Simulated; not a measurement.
# NaMnSe2 (P3m1): convergence with wavefunction cutoff

Aim: find how far wavefunction cutoff must go before the results for NaMnSe2 settle, at LDA. This setting moves, with any that are tied to it; all else stays.

Program: an electronic-structure code. These are calculated values, not measurements. Logs are shortened: lines on timing, memory, paths and dates and some standing lists are left out, and cuts for length are marked.

### Step 1. The structure

It takes space group P3m1 (No. 156, trigonal). The conventional cell has a = 4.026 Å, b = 4.026 Å, c = 7.234 Å, α = 90.00°, β = 90.00°, γ = 120.00°. Around Se (site symmetry 3m) lie 3 Mn at 2.54 Å. Se (site symmetry 3m) has 1 Mn at 2.30 Å as nearest neighbours. Mn (site symmetry 3m) is surrounded by 4 Se at 2.30 to 2.54 Å. Na (site symmetry 3m) is surrounded by 6 Se at 2.92 to 3.16 Å.

The cell comes from a database or a generator and needn't be the stable form of this composition.

### Step 2. With wavefunction cutoff 200 eV

File input.yaml:

```yaml
crystal:
  lattice:
    - [4.025757396, 0.0, 0.0]
    - [-2.012878698, 3.4864081744, 0.0]
    - [0.0, 0.0, 7.234137]
  atoms:
    - { symbol: Se, position: [0.6666666667, 0.3333333333, 0.476518] }
    - { symbol: Se, position: [0.3333333333, 0.6666666667, 0.017118] }
    - { symbol: Mn, position: [0.3333333333, 0.6666666667, 0.334383], spin: 4.0 }
    - { symbol: Na, position: [0.0, 0.0, 0.772881] }
hamiltonian:
  xc: lda
  pseudopotentials: { kind: paw }
magnetization:
  spin_polarized: true
kpoints:
  mp_grid: { grid: [7, 7, 3] }
scf:
  occupations: { method: gaussian, width: 0.1 }
output:
  forces: true
  stress: true
  eigenvalues: true
basis:
  ecutwfc: "200 eV"
```

Potentials or basis: built-in PAW.

Run with:

```bash
> dft run input.yaml --threads 2 --pin off --max-ram 5632MiB --backend cpu --events-out ev --progress --plain --runs-dir out
```

The program printed:

```text
Warning: basis.ecutwfc = 200 eV is below the records' recommended 420 eV, and the density's cutoff is lower with it unless basis.ecutrho_ratio is high enough to keep the records' density cutoff: compare with a run at a higher cutoff
Warning: RAYON_NUM_THREADS=2 ignored (pool sized by the plan → 2); use --threads N
Engine: dft, aarch64-unknown-linux-gnu
Pseudopotentials: kind: paw
Pseudopotential: Se, paw, valence charge 16, recommended cutoff 420 eV (normal), Se.paw
Pseudopotential: Mn, paw, valence charge 15, recommended cutoff 420 eV (normal), Mn.paw
Pseudopotential: Na, paw, valence charge 9, recommended cutoff 420 eV (normal), Na.paw
Functional definition: SPW92
  exchange = slater_x
  correlation = pw_c
Crystal: 4 atoms, lattice volume = 101.534 Å³
Basis set: ecut = 200 eV, 665 PW (Γ)
Bands: 36, of which v1, the nominal top of the filled ones, is band 28 counted from 1 (27 counted from 0)
Symmetry: 6 space group operations
Space group: P3m1 (ITA 156), of the structure as read, at distance tolerance 4.7e-5 Å
Magnetic group: BNS 156.49 (UNI 1279), of the structure as read, at distance tolerance 4.7e-5 Å
k-points: 20 of 147 (time reversal used)
Non-local potential: Se, projectors of the file, l = 0: 2, l = 1: 2, l = 2: 3, l = 3: 1
Non-local potential: Mn, projectors of the file, l = 0: 3, l = 1: 2, l = 2: 3, l = 3: 1
Non-local potential: Na, projectors of the file, l = 0: 3, l = 1: 2, l = 2: 1
PAW form: soft (Blöchl's): semilocal exchange-correlation on the pseudo side does not see the compensation charge
PAW frozen core: Se, regenerated for the run's functional, and the local potential with it (the file was generated under x = pbe(κ = 0.804, μ = 0.2195149727645171), c = pbe(β = 0.06672455060314922))
PAW frozen core: Mn, regenerated for the run's functional, and the local potential with it (the file was generated under x = pbe(κ = 0.804, μ = 0.2195149727645171), c = pbe(β = 0.06672455060314922))
PAW frozen core: Na, regenerated for the run's functional, and the local potential with it (the file was generated under x = pbe(κ = 0.804, μ = 0.2195149727645171), c = pbe(β = 0.06672455060314922))
PAW one-centre angular grid: Se, 590 points (default); XC on 64 Gauss nodes
PAW one-centre angular grid: Mn, 590 points (default); XC on 64 Gauss nodes
PAW one-centre angular grid: Na, 110 points (default); XC on 64 Gauss nodes
[... 19 lines left out ...]
SCF iter  12: F=—  HF=-16058.121756 eV  |F-HF|=—  |Δ(HF+E_count)|=   7.82e-8  Δρ=3.28e-5 (↑3.28e-5 ↓1.38e-5)  dr2=3.37e-6  dr2_m=1.09e-7  M=4.000 μB ∫|m|=4.559 μB  β_m=1.00  ethr=1.11e-8  ⟨swp⟩=2.1  Hψ=2104  notcnv=0  defer=122
SCF iter  13: F=—  HF=-16058.121755 eV  |F-HF|=—  |Δ(HF+E_count)|=   6.74e-7  Δρ=1.14e-5 (↑1.14e-5 ↓3.82e-6)  dr2=3.80e-7  dr2_m=2.93e-8  M=4.000 μB ∫|m|=4.559 μB  β_m=1.00  ethr=6.03e-9  ⟨swp⟩=2.0  Hψ=1758  notcnv=0  defer=122
SCF iter  14: F=—  HF=-16058.121755 eV  |F-HF|=—  |Δ(HF+E_count)|=   1.40e-7  Δρ=7.38e-6 (↑7.38e-6 ↓2.55e-6)  dr2=2.70e-7  dr2_m=6.36e-9  M=4.000 μB ∫|m|=4.559 μB  β_m=1.00  ethr=6.79e-10  ⟨swp⟩=1.4  Hψ=1459  notcnv=0  defer=122
SCF iter  15: F=—  HF=-16058.121755 eV  |F-HF|=—  |Δ(HF+E_count)|=   2.49e-8  Δρ=3.15e-6 (↑3.15e-6 ↓2.45e-6)  dr2=6.80e-8  dr2_m=3.19e-10  M=4.000 μB ∫|m|=4.559 μB  β_m=1.00  ethr=4.82e-10  ⟨swp⟩=1.0  Hψ=1440  notcnv=0  defer=122
SCF iter  16: F=-16058.121755 eV  HF=-16058.121755 eV  |F-HF|=5.01e-9  |Δ(HF+E_count)|=   1.48e-9  Δρ=9.78e-7 (↑8.61e-7 ↓9.78e-7)  dr2=5.26e-9  dr2_m=6.91e-11  M=4.000 μB ∫|m|=4.559 μB  ethr=1.21e-10  ⟨swp⟩=7.2  Hψ=5134  notcnv=0
SCF 1 converged in 16 iterations: F = -16058.121755 eV  dr2 = 5.26e-9
SCF converged after 16 iterations
Magnetization: 4.0000 μB (30.0000 up, 26.0000 down)
Absolute magnetization: 4.5480 μB (∫|ρ↑−ρ↓|, with the PAW one-centre terms)
Spin contamination: 0.3420 ħ² per cell (⟨S²⟩ above its minimum at these occupations)
Per-site moments (μB) at R_I (Å): [(0.01893393774565108, 1.0483901208336346), (-0.15263885158916507, 0.9467446210633124), (3.7116297427390705, 0.9467446210633124), (0.01249642028555619, 1.2043289347469597)]
Free energy (F): -16058.121755 eV
Harris-Foulkes:  -16058.121755 eV  (|F-HF|=5.01e-9)
Internal energy: -16058.109327 eV  (E = F + TS)
E sigma→0 (E₀):  -16058.115541 eV
Entropy (-TS):   -0.012429 eV (-3.107 meV/atom)
Fermi energy:    5.278063 eV
--- Per-component energies (eV) ---
  E_band       = -1493.862124
  E_kinetic    = 698.514546
  E_local      = -9395.971205  (includes V_loc(G=0)·N_el)
  E_nonlocal   = -740.409261
  E_hartree    = 4226.681542
  E_xc         = -360.938207
  E_vxc        = -395.240566  (∫ρ·V_xc dr)
  E_paw        = -5229.279598  (= ΣΔE_a)
  E_vpaw       = -114.080116  (= ΣTr[D̂ρ^β])
  E_aug_tail   = -0.036271  (compensation charges beyond the density's cutoff)
  E_ewald      = -5261.630440
  E_core_change = 4.959568  (= ΣΔE_core)
  E_smearing   = -0.012429  (= −TS)
  E_closure    = -0.000000  (closes the sum)
  Σ components = -16058.121755   (vs F -16058.121755, Δ=0.00e0)
--- Forces (eV/Å), atoms counted from 1 ---
  atom   1  Se     0.00000000     0.00000000    -0.11159378
  atom   2  Se     0.00000000    -0.00000000     0.01454177
  atom   3  Mn     0.00000000     0.00000000     0.18365112
  atom   4  Na    -0.00000000     0.00000000    -0.08664363
  max |Σ_I F_I| component: 4.45e-5 eV/Å
--- Stress (GPa, compression-positive) ---
       -2.859505       0.000000       0.000000
       -0.000000      -2.859505       0.000000
        0.000000       0.000000      -2.928295
  P = ⅓ Tr σ = -2.8824 GPa (-28.824 kbar)
--- Band table (eV; the first three rows and the last of 40) ---
  k-point 0 ↑: bands = ["-77.1275", "-46.6942", "-45.8341", "-45.8341", "-45.7688", "-45.0624", "-45.0465", "-45.0465", "-45.0387", "-45.0387", "-44.5508", "-44.5167", "-44.5167", "-44.5062", "-44.5062", "-18.9596", "-18.8844", "-18.8844", "-7.6879", "-6.6032", "1.3319", "1.7989", "1.7989", "1.8652", "2.7115", "2.7115", "5.2629", "5.2629", "5.6732", "6.0420", "6.0420", "7.2147", "9.8680", "12.2603", "12.5089", "12.5089"]
  k-point 1 ↑: bands = ["-77.1054", "-46.6872", "-45.8485", "-45.8485", "-45.6322", "-45.0709", "-45.0709", "-44.9944", "-44.9896", "-44.9896", "-44.5327", "-44.5327", "-44.4843", "-44.4624", "-44.4624", "-18.9026", "-18.9026", "-18.7926", "-7.6593", "-6.6366", "1.4527", "1.7605", "1.7605", "2.1500", "2.8625", "2.8625", "4.9052", "5.3051", "5.3051", "5.9994", "5.9994", "8.1007", "10.0927", "11.9294", "12.3673", "12.3673"]
  k-point 2 ↑: bands = ["-77.1351", "-46.6974", "-45.8775", "-45.8578", "-45.7573", "-45.0822", "-45.0625", "-45.0563", "-45.0538", "-45.0487", "-44.5517", "-44.5370", "-44.5304", "-44.5267", "-44.5229", "-18.9462", "-18.9408", "-18.9147", "-7.5975", "-6.5524", "1.4683", "1.5855", "1.7812", "1.9132", "2.6192", "2.6800", "4.5010", "5.0248", "5.2411", "5.6020", "5.9480", "8.1813", "10.4949", "11.7309", "12.5469", "12.9119"]
  k-point 19 ↓: bands = ["-73.1457", "-46.6739", "-45.0176", "-45.0102", "-44.9887", "-44.9819", "-44.9600", "-44.5321", "-44.5275", "-44.5080", "-44.4998", "-44.4880", "-41.9279", "-41.8542", "-41.8287", "-18.8299", "-18.8131", "-18.7907", "-7.0072", "-6.4187", "1.5466", "2.1988", "2.7176", "3.3618", "3.4409", "4.0268", "6.2214", "6.5454", "6.8047", "6.9374", "7.2485", "10.4702", "10.9066", "11.4566", "12.5828", "13.1419"]
```

Run time: 4 s. Hardware: 2 threads of Arm Neoverse V2, shared host; peak memory 0.32 GiB.

What came out:

```yaml
Free_energy: -16058.1218 eV
Pressure: -2.9 GPa
Largest_force: 0.184 eV/Å
Band_gap_on_the_k_mesh: none (metal or under the smearing width)
Net_moment: 4.00 μB per cell
Absolute_moment: 4.55 μB per cell
Site_moments: Se +0.02, -0.15; Mn +3.71; Na +0.01 μB
```

### Step 3. With wavefunction cutoff 250 eV

input.yaml, as its differences from that of step 2:

```diff
@@ -24,2 +24,2 @@
 basis:
-  ecutwfc: "200 eV"
+  ecutwfc: "250 eV"
```

Potentials or basis: built-in PAW.

Run with:

```bash
> dft run input.yaml --threads 2 --pin off --max-ram 5632MiB --backend cpu --events-out ev --progress --plain --runs-dir out
```

Run time: 5.1 s. Hardware: 2 threads of Arm Neoverse V2, shared host; peak memory 0.34 GiB.

What came out:

```
Free energy            : -16073.1285 eV
Pressure               : -4.2 GPa
Largest force          : 0.377 eV/Å
Band gap on the k mesh : none (metal or under the smearing width)
Net moment             : 4.00 μB per cell
Absolute moment        : 4.45 μB per cell
Site moments           : Se +0.01, -0.13; Mn +3.61; Na +0.01 μB
```

### Step 4. With wavefunction cutoff 300 eV

input.yaml, as its differences from that of step 3:

```diff
@@ -24,2 +24,2 @@
 basis:
-  ecutwfc: "250 eV"
+  ecutwfc: "300 eV"
```

Run with:

```bash
> dft run input.yaml --threads 2 --pin off --max-ram 5632MiB --backend cpu --events-out ev --progress --plain --runs-dir out
```

Run time: 6.1 s. Hardware: 2 threads of Arm Neoverse V2, shared host; peak memory 0.36 GiB.

What came out:

| Item | Value |
| --- | --- |
| Free energy | -16075.4383 eV |
| Pressure | -4.3 GPa |
| Largest force | 0.503 eV/Å |
| Band gap on the k mesh | none (metal or under the smearing width) |
| Net moment | 4.00 μB per cell |
| Absolute moment | 4.43 μB per cell |
| Site moments | Se +0.02, -0.12; Mn +3.57; Na +0.01 μB |

### Step 5. With wavefunction cutoff 350 eV

input.yaml, as its differences from that of step 4:

```diff
@@ -24,2 +24,2 @@
 basis:
-  ecutwfc: "300 eV"
+  ecutwfc: "350 eV"
```

Run with:

```bash
> dft run input.yaml --threads 2 --pin off --max-ram 5632MiB --backend cpu --events-out ev --progress --plain --runs-dir out
```

Run time: 8 s. Hardware: 2 threads of Arm Neoverse V2, shared host; peak memory 0.37 GiB.

Results:

```
Free energy            : -16075.6889 eV
Pressure               : -4.3 GPa
Largest force          : 0.520 eV/Å
Band gap on the k mesh : none (metal or under the smearing width)
Net moment             : 4.00 μB per cell
Absolute moment        : 4.42 μB per cell
Site moments           : Se +0.02, -0.12; Mn +3.56; Na +0.01 μB
```

### Step 6. With wavefunction cutoff 400 eV

input.yaml, as its differences from that of step 5:

```diff
@@ -24,2 +24,2 @@
 basis:
-  ecutwfc: "350 eV"
+  ecutwfc: "400 eV"
```

Potentials or basis: built-in PAW.

Run with:

```bash
> dft run input.yaml --threads 2 --pin off --max-ram 5632MiB --backend cpu --events-out ev --progress --plain --runs-dir out
```

Wall time 9 s (2 threads of Arm Neoverse V2, shared host); peak memory 0.4 GiB.

Results (log left out):

* Free energy: -16075.7066 eV
* Pressure: -4.3 GPa
* Largest force: 0.524 eV/Å
* Band gap on the k mesh: none (metal or under the smearing width)
* Net moment: 4.00 μB per cell
* Absolute moment: 4.42 μB per cell
* Site moments: Se +0.02, -0.12; Mn +3.56; Na +0.01 μB

### Step 7. With wavefunction cutoff 450 eV

input.yaml, as its differences from that of step 6:

```diff
@@ -24,2 +24,2 @@
 basis:
-  ecutwfc: "400 eV"
+  ecutwfc: "450 eV"
```

Run with:

```bash
> dft run input.yaml --threads 2 --pin off --max-ram 5632MiB --backend cpu --events-out ev --progress --plain --runs-dir out
```

Run time: 12 s. Hardware: 2 threads of Arm Neoverse V2, shared host; peak memory 0.42 GiB.

It converged, with:

```
Free energy            : -16075.7090 eV
Pressure               : -4.3 GPa
Largest force          : 0.524 eV/Å
Band gap on the k mesh : none (metal or under the smearing width)
Net moment             : 4.00 μB per cell
Absolute moment        : 4.42 μB per cell
Site moments           : Se +0.02, -0.12; Mn +3.56; Na +0.01 μB
```

### Step 8. With wavefunction cutoff 500 eV

input.yaml, as its differences from that of step 7:

```diff
@@ -24,2 +24,2 @@
 basis:
-  ecutwfc: "450 eV"
+  ecutwfc: "500 eV"
```

Run with:

```bash
> dft run input.yaml --threads 2 --pin off --max-ram 5632MiB --backend cpu --events-out ev --progress --plain --runs-dir out
```

It took 13 s on 2 threads of Arm Neoverse V2, shared host; peak memory 0.44 GiB.

It converged, with:

```yaml
Free_energy: -16075.7105 eV
Pressure: -4.3 GPa
Largest_force: 0.524 eV/Å
Band_gap_on_the_k_mesh: none (metal or under the smearing width)
Net_moment: 4.00 μB per cell
Absolute_moment: 4.42 μB per cell
Site_moments: Se +0.02, -0.12; Mn +3.56; Na +0.01 μB
```

### Step 9. With wavefunction cutoff 600 eV

input.yaml, as its differences from that of step 8:

```diff
@@ -24,2 +24,2 @@
 basis:
-  ecutwfc: "500 eV"
+  ecutwfc: "600 eV"
```

Potentials or basis: built-in PAW.

Run with:

```bash
> dft run input.yaml --threads 2 --pin off --max-ram 5632MiB --backend cpu --events-out ev --progress --plain --runs-dir out
```

Wall time 14 s (2 threads of Arm Neoverse V2, shared host); peak memory 0.5 GiB.

It converged, with:

- Free energy: -16075.7117 eV
- Pressure: -4.3 GPa
- Largest force: 0.525 eV/Å
- Band gap on the k mesh: none (metal or under the smearing width)
- Net moment: 4.00 μB per cell
- Absolute moment: 4.42 μB per cell
- Site moments: Se +0.02, -0.12; Mn +3.56; Na +0.01 μB

### Step 10. With wavefunction cutoff 800 eV

input.yaml, as its differences from that of step 9:

```diff
@@ -24,2 +24,2 @@
 basis:
-  ecutwfc: "600 eV"
+  ecutwfc: "800 eV"
```

Run with:

```bash
> dft run input.yaml --threads 2 --pin off --max-ram 5632MiB --backend cpu --events-out ev --progress --plain --runs-dir out
```

Run time: 21 s. Hardware: 2 threads of Arm Neoverse V2, shared host; peak memory 0.62 GiB.

The run converged. Its results:

- Free energy: -16075.7127 eV
- Pressure: -4.3 GPa
- Largest force: 0.525 eV/Å
- Band gap on the k mesh: none (metal or under the smearing width)
- Net moment: 4.00 μB per cell
- Absolute moment: 4.42 μB per cell
- Site moments: Se +0.02, -0.12; Mn +3.56; Na +0.01 μB

### Step 11. Summary

| wavefunction cutoff | energy less the tightest run, at zero smearing (meV/atom) | pressure (GPa) | largest force (eV/Å) | absolute moment (μB) | SCF cycles | CPU time (s) | peak memory (GiB) |
| --- | --- | --- | --- | --- | --- | --- | --- |
| 200 eV | 4397.76 | -2.88 | 0.184 | 4.55 | 16 | 7.5 | 0.32 |
| 250 eV | 646.05 | -4.20 | 0.377 | 4.45 | 17 | 9.7 | 0.34 |
| 300 eV | 68.60 | -4.25 | 0.503 | 4.43 | 17 | 12 | 0.36 |
| 350 eV | 5.95 | -4.33 | 0.520 | 4.42 | 17 | 15 | 0.37 |
| 400 eV | 1.53 | -4.34 | 0.524 | 4.42 | 17 | 17 | 0.4 |
| 450 eV | 0.93 | -4.34 | 0.524 | 4.42 | 17 | 23 | 0.42 |
| 500 eV | 0.55 | -4.34 | 0.524 | 4.42 | 16 | 25 | 0.44 |
| 600 eV | 0.24 | -4.34 | 0.525 | 4.42 | 16 | 28 | 0.5 |
| 800 eV | 0.00 | -4.34 | 0.525 | 4.42 | 16 | 42 | 0.62 |

Against the tightest run, the energy stays within 1 meV/atom from 450 eV on; the pressure stays within 0.1 GPa from 300 eV on; the largest force stays within 0.005 eV/Å from 350 eV on; the absolute moment stays within 0.02 μB from 300 eV on. The tightest run that finished is the yardstick and may itself not be fully converged.

Caveats: a cell with one magnetic atom can't hold antiferromagnetic order, which such compounds often take; semilocal functionals often make such compounds metallic where correlation or magnetic order opens a gap, which also shifts bond lengths; the PAW data sets come from PBE, with cores solved anew for the run's functional, which leaves a small shift of forces and pressure.
